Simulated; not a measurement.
# Si₃NH₉: one molecule under many settings

How do the results and run time of Si₃NH₉ respond when the settings are drawn wide?

Method: the settings change from run to run; program: unnamed code, Gaussian basis.

**1. The relaxed structure**

The structure was relaxed beforehand with PBE0-D4 in a triple-zeta def2 set.

SMILES `N[SiH]([SiH3])[SiH3]`, 13 atoms, charge 0, spin multiplicity 1.

Atoms are counted from 1 here; the program's logs count them from 0.

Bond lengths: N1–Si2 1.729 Å, N1–H5 1.008 Å, N1–H6 1.008 Å, Si2–Si3 2.340 Å, Si2–Si4 2.340 Å, Si2–H7 1.500 Å, Si3–H8 1.488 Å, Si3–H9 1.491 Å, Si3–H10 1.489 Å, Si4–H11 1.491 Å, Si4–H12 1.488 Å, Si4–H13 1.489 Å. Angles: Si2–N1–H5 119.7°, Si2–N1–H6 119.7°, H5–N1–H6 110.6°, N1–Si2–Si3 108.5°, N1–Si2–Si4 108.5°, N1–Si2–H7 115.3°, Si3–Si2–Si4 110.2°, Si3–Si2–H7 107.2°, Si4–Si2–H7 107.2°, Si2–Si3–H8 111.0°, Si2–Si3–H9 110.8°, Si2–Si3–H10 109.8°, H8–Si3–H9 108.2°, H8–Si3–H10 108.7°, H9–Si3–H10 108.3°, Si2–Si4–H11 110.8°, Si2–Si4–H12 111.0°, Si2–Si4–H13 109.8° and more.

**2. BHLYP/ANO-RCC-VTZP**

Set apart from the defaults: atoms shaken by 0.08 Å, D3(BJ) with three-body dispersion, high accuracy.

in.yaml reads:

```yaml
crystal:
  periodic: [false, false, false]
  atoms:
    - {symbol: N, position_ang: [-1.595270, 1.355639, -0.449954]}
    - {symbol: Si, position_ang: [0.157462, 0.192276, -0.488120]}
    - {symbol: Si, position_ang: [1.020362, 0.575374, 1.779867]}
    - {symbol: Si, position_ang: [-0.204470, -1.871900, -0.969962]}
    - {symbol: H, position_ang: [-1.533123, 2.099047, -0.135871]}
    - {symbol: H, position_ang: [-2.050869, 1.205420, -1.360902]}
    - {symbol: H, position_ang: [1.162211, 1.017060, -1.485187]}
    - {symbol: H, position_ang: [0.092740, -0.199755, 2.738485]}
    - {symbol: H, position_ang: [0.846485, 2.062698, 2.200579]}
    - {symbol: H, position_ang: [2.353379, 0.086137, 1.764234]}
    - {symbol: H, position_ang: [-0.887285, -2.050541, -2.231106]}
    - {symbol: H, position_ang: [-0.995670, -2.352362, 0.083318]}
    - {symbol: H, position_ang: [1.221983, -2.319078, -1.175131]}
basis:
  gaussian: {orbitals: ANO-RCC-VTZP}
hamiltonian: {xc: {name: BHLYP}, dispersion: d3bjatm}
accuracy: high
output: {forces: true}
```

Launch:

```
$ dft run in.yaml --threads 4 --pin off --events-out ev --progress --plain --max-ram 10444MiB
```

What it wrote, shortened:

```text
Functional definition: BHLYP
  name "BHLYP"
  cite "Becke, J. Chem. Phys. 98, 1372 (1993) doi:10.1063/1.464304"
  cite "Becke, Phys. Rev. A 38, 3098 (1988) doi:10.1103/PhysRevA.38.3098"
  cite "Lee, Yang & Parr, Phys. Rev. B 37, 785 (1988) doi:10.1103/PhysRevB.37.785"
[...]
4881 factors; integrals over basis functions are off by at most 3.2e-9 eV
[...]
mean field -25317.91837744 eV, -930.4163392695 hartree, gradient 4.4e-8 eV, S^2 0.000000; 0 other end points of the search recorded, 0 dependent functions left out
[...]
reference -25317.91842042 eV, -930.4163408491 hartree; 29, 29 occupied and 229, 229 virtual orbitals, 4881 factors
Total energy: -25318.40256567 eV, -930.4341328589 hartree
Relativity: scalar
Atom 0 at    -1.595270     1.355639    -0.449954 Å, force     1.130052   -19.598696    -7.777418 eV/Å
Atom 1 at     0.157462     0.192276    -0.488120 Å, force    -1.173096     6.960037     0.690719 eV/Å
Atom 2 at     1.020362     0.575374     1.779867 Å, force    -2.628963     0.594834    -0.161118 eV/Å
Atom 3 at    -0.204470    -1.871900    -0.969962 Å, force     1.017377    -1.257608    -1.690945 eV/Å
Atom 4 at    -1.533123     2.099047    -0.135871 Å, force     1.375777    16.123637     6.178453 eV/Å
Atom 5 at    -2.050869     1.205420    -1.360902 Å, force     0.466470     0.923789     1.354704 eV/Å
Atom 6 at     1.162211     1.017060    -1.485187 Å, force    -1.095562    -1.278653     1.065501 eV/Å
Atom 7 at     0.092740    -0.199755     2.738485 Å, force     0.876460     0.402045    -0.612753 eV/Å
Atom 8 at     0.846485     2.062698     2.200579 Å, force     0.420212    -1.211916    -0.489720 eV/Å
Atom 9 at     2.353379     0.086137     1.764234 Å, force     1.077735    -0.211785     0.351681 eV/Å
Atom 10 at    -0.887285    -2.050541    -2.231106 Å, force    -0.305266    -0.129389    -0.464268 eV/Å
Atom 11 at    -0.995670    -2.352362     0.083318 Å, force    -0.532364    -0.992886     1.148984 eV/Å
Atom 12 at     1.221983    -2.319078    -1.175131 Å, force    -0.628830    -0.323410     0.406182 eV/Å
Dipole moment:     0.183052    -0.240410    -0.116237 e Å
```

It took 1.9 min on 4 threads of AMD EPYC 9R45, shared host; peak memory 2.7 GiB.

Largest force 21.116 eV/Å, dipole 1.56 D.

**3. B3LYP/6-31++G****

This run has D3(BJ) dispersion, high accuracy.

in.yaml reads:

```yaml
crystal:
  periodic: [false, false, false]
  atoms:
    - {symbol: N, position_ang: [-1.433866, 1.215468, -0.502045]}
    - {symbol: Si, position_ang: [0.118653, 0.456751, -0.457879]}
    - {symbol: Si, position_ang: [0.975921, 0.649448, 1.710826]}
    - {symbol: Si, position_ang: [-0.140584, -1.798429, -1.026056]}
    - {symbol: H, position_ang: [-1.547343, 2.141337, -0.120640]}
    - {symbol: H, position_ang: [-2.029630, 1.086315, -1.304491]}
    - {symbol: H, position_ang: [1.141629, 1.033764, -1.391366]}
    - {symbol: H, position_ang: [0.160425, -0.134304, 2.677267]}
    - {symbol: H, position_ang: [0.980849, 2.073140, 2.153214]}
    - {symbol: H, position_ang: [2.375950, 0.145116, 1.746729]}
    - {symbol: H, position_ang: [-0.850604, -1.937624, -2.329561]}
    - {symbol: H, position_ang: [-0.925773, -2.521928, 0.009970]}
    - {symbol: H, position_ang: [1.194973, -2.443754, -1.151167]}
basis:
  gaussian: {orbitals: "6-31++G**"}
hamiltonian: {xc: {name: B3LYP}, dispersion: d3bj}
accuracy: high
```

Same command.

What it wrote, shortened:

```text
Functional definition: B3LYP
  name "B3LYP"
  cite "Stephens, Devlin, Chabalowski & Frisch, J. Phys. Chem. 98, 11623 (1994) doi:10.1021/j100096a001"
  cite "Becke, Phys. Rev. A 38, 3098 (1988) doi:10.1103/PhysRevA.38.3098"
  cite "Lee, Yang & Parr, Phys. Rev. B 37, 785 (1988) doi:10.1103/PhysRevB.37.785"
  cite "Vosko, Wilk & Nusair, Can. J. Phys. 58, 1200 (1980) doi:10.1139/p80-159"
[...]
3028 factors; integrals over basis functions are off by at most 3.8e-9 eV
[...]
mean field -25270.73262650 eV, -928.6822949060 hartree, gradient 5.9e-8 eV, S^2 0.000000; 0 other end points of the search recorded, 0 dependent functions left out
reference -25270.73268099 eV, -928.6822969086 hartree; 29, 29 occupied and 113, 113 virtual orbitals, 3028 factors
Total energy: -25271.30904550 eV, -928.7034779135 hartree
```

Run time: 2.1 s. Hardware: 4 threads of AMD EPYC 9R45, shared host; peak memory 0.75 GiB.

**4. wB97X/ANO-RCC-VTZP**

This run has a point charge of 2.00 e beside it.

Edit in.yaml of step 3 so:

```diff
@@ -17,4 +17,4 @@
 basis:
-  gaussian: {orbitals: "6-31++G**"}
-hamiltonian: {xc: {name: B3LYP}, dispersion: d3bj}
-accuracy: high
+  gaussian: {orbitals: ANO-RCC-VTZP, point_charges: [{charge: 2.00, position_ang: [5.726, 0.239, -0.374]}]}
+hamiltonian: {xc: {name: wB97X}}
+output: {forces: true}
```

The command is unchanged.

What it wrote, shortened:

```text
Functional definition: wB97X
  name "wB97X"
  cite "Chai & Head-Gordon, J. Chem. Phys. 128, 084106 (2008) doi:10.1063/1.2834918"
  cite "Becke, J. Chem. Phys. 107, 8554 (1997) doi:10.1063/1.475007"
[...]
  # The coefficients of nought are those of the uniform gas.
[...]
      + exact_x_lr(omega)
[...]
      + integral(e_c_pw_opposite_spin*poly(b97_u_opposite, 1, cos1, cos2, cos3, cos4))
1810 factors; their error is unknown
552 factors; integrals over basis functions are off by at most 1.3e-5 eV
[...]
mean field -25322.24781639 eV, -930.5754432164 hartree, gradient 1.1e-5 eV, S^2 0.000000; 0 other end points of the search recorded, 0 dependent functions left out
[...]
reference -25322.24775772 eV, -930.5754410603 hartree; 29, 29 occupied and 229, 229 virtual orbitals, 1810 factors
Total energy: -25322.24775772 eV, -930.5754410603 hartree
Relativity: scalar
[...]
Atom 3 at    -0.140584    -1.798429    -1.026056 Å, force    -0.408137    -0.223696    -0.102839 eV/Å
Atom 4 at    -1.547343     2.141337    -0.120640 Å, force    -0.092012    -0.034163    -0.009799 eV/Å
Atom 5 at    -2.029630     1.086315    -1.304491 Å, force    -0.038945    -0.028882     0.057674 eV/Å
Atom 6 at     1.141629     1.033764    -1.391366 Å, force     0.298565     0.065345    -0.038934 eV/Å
Atom 7 at     0.160425    -0.134304     2.677267 Å, force     0.261328    -0.013947    -0.097653 eV/Å
Atom 8 at     0.980849     2.073140     2.153214 Å, force     0.211179    -0.125734    -0.039232 eV/Å
Atom 9 at     2.375950     0.145116     1.746729 Å, force     0.551000    -0.078716    -0.110709 eV/Å
Atom 10 at    -0.850604    -1.937624    -2.329561 Å, force     0.160774     0.084249     0.110228 eV/Å
Atom 11 at    -0.925773    -2.521928     0.009970 Å, force     0.162459     0.115615    -0.028061 eV/Å
Atom 12 at     1.194973    -2.443754    -1.151167 Å, force     0.135631     0.044941     0.018249 eV/Å
Dipole moment:    -0.974070     0.174887    -0.087997 e Å
```

Run time: 9.5 s. Hardware: 4 threads of AMD EPYC 9R45, shared host; peak memory 1.5 GiB.

Largest force 0.922 eV/Å, dipole 4.77 D.

**5. revPBE0/def2-SVPD**

Set apart from the defaults: relativity set to scalar.

Edit in.yaml of step 4 so:

```diff
@@ -17,4 +17,4 @@
 basis:
-  gaussian: {orbitals: ANO-RCC-VTZP, point_charges: [{charge: 2.00, position_ang: [5.726, 0.239, -0.374]}]}
-hamiltonian: {xc: {name: wB97X}}
+  gaussian: {orbitals: def2-SVPD}
+hamiltonian: {xc: {name: revPBE0}, pseudopotentials: {relativity: scalar}}
 output: {forces: true}
```

Launched as before.

What it wrote, shortened:

```text
Functional definition: revPBE0
  name "revPBE0"
  cite "Zhang & Yang, Phys. Rev. Lett. 80, 890 (1998) doi:10.1103/PhysRevLett.80.890"
  cite "Adamo & Barone, J. Chem. Phys. 110, 6158 (1999) doi:10.1063/1.478522"
  cite "Perdew, Burke & Ernzerhof, Phys. Rev. Lett. 77, 3865 (1996) doi:10.1103/PhysRevLett.77.3865"
[...]
1595 factors; integrals over basis functions are off by at most 1.1e-3 eV
[...]
mean field -25301.73576944 eV, -929.8216393944 hartree, gradient 3.1e-5 eV, S^2 0.000000; 0 other end points of the search recorded, 0 dependent functions left out
[...]
reference -25301.73582270 eV, -929.8216413516 hartree; 29, 29 occupied and 135, 135 virtual orbitals, 1595 factors
Total energy: -25301.73582270 eV, -929.8216413516 hartree
Relativity: scalar
Atom 0 at    -1.433866     1.215468    -0.502045 Å, force    -0.364302     0.142577     0.022025 eV/Å
[...]
Atom 3 at    -0.140584    -1.798429    -1.026056 Å, force     0.000853    -0.031504    -0.013319 eV/Å
Atom 4 at    -1.547343     2.141337    -0.120640 Å, force    -0.073485     0.190644     0.074784 eV/Å
Atom 5 at    -2.029630     1.086315    -1.304491 Å, force    -0.163217    -0.005371    -0.145109 eV/Å
Atom 6 at     1.141629     1.033764    -1.391366 Å, force     0.087015     0.065255    -0.094107 eV/Å
Atom 7 at     0.160425    -0.134304     2.677267 Å, force    -0.072163    -0.067874     0.089937 eV/Å
Atom 8 at     0.980849     2.073140     2.153214 Å, force     0.002455     0.126672     0.040022 eV/Å
Atom 9 at     2.375950     0.145116     1.746729 Å, force     0.127320    -0.043513     0.009079 eV/Å
Atom 10 at    -0.850604    -1.937624    -2.329561 Å, force    -0.061536    -0.013635    -0.116840 eV/Å
Atom 11 at    -0.925773    -2.521928     0.009970 Å, force    -0.072154    -0.067335     0.090297 eV/Å
Atom 12 at     1.194973    -2.443754    -1.151167 Å, force     0.117859    -0.063242    -0.013825 eV/Å
Dipole moment:    -0.163547     0.222542    -0.131944 e Å
```

Run time: 1.1 s. Hardware: 4 threads of AMD EPYC 9R45, shared host; peak memory 0.48 GiB.

Largest force 0.513 eV/Å, dipole 1.47 D.

**6. r2SCAN0/6-31G**

Options: D3(BJ) dispersion, high accuracy.

Edit in.yaml of step 5 so:

```diff
@@ -17,4 +17,4 @@
 basis:
-  gaussian: {orbitals: def2-SVPD}
-hamiltonian: {xc: {name: revPBE0}, pseudopotentials: {relativity: scalar}}
-output: {forces: true}
+  gaussian: {orbitals: 6-31G}
+hamiltonian: {xc: {name: r2SCAN0}, dispersion: d3bj}
+accuracy: high
```

Same command.

What it wrote, shortened:

```text
Warning: the engine holds no damping parameters fitted to this dispersion correction and functional, so the run takes those fitted to r2scan0 beside the three-body term, which d3bj leaves out (hamiltonian.dispersion, under Limitations)
Functional definition: r2SCAN0
  name "r2SCAN0"
  cite "Bursch, Neugebauer, Ehlert & Grimme, J. Chem. Phys. 156, 134105 (2022) doi:10.1063/5.0086040"
  cite "Furness, Kaplan, Ning, Perdew & Sun, J. Phys. Chem. Lett. 11, 8208 (2020) doi:10.1021/acs.jpclett.0c02405"
  cite "Furness, Kaplan, Ning, Perdew & Sun, J. Phys. Chem. Lett. 11, 9248 (2020) doi:10.1021/acs.jpclett.0c03077"
  parent r2scan
[...]
1709 factors; integrals over basis functions are off by at most 4.1e-9 eV
[...]
mean field -25261.77125633 eV, -928.3529706265 hartree, gradient 3.8e-8 eV, S^2 0.000000; 0 other end points of the search recorded, 0 dependent functions left out
reference -25261.77125716 eV, -928.3529706571 hartree; 29, 29 occupied and 37, 37 virtual orbitals, 1709 factors
Total energy: -25261.88438955 eV, -928.3571281959 hartree
```

It took 1.6 s on 4 threads of AMD EPYC 9R45, shared host.

[end of part 1 of 2]
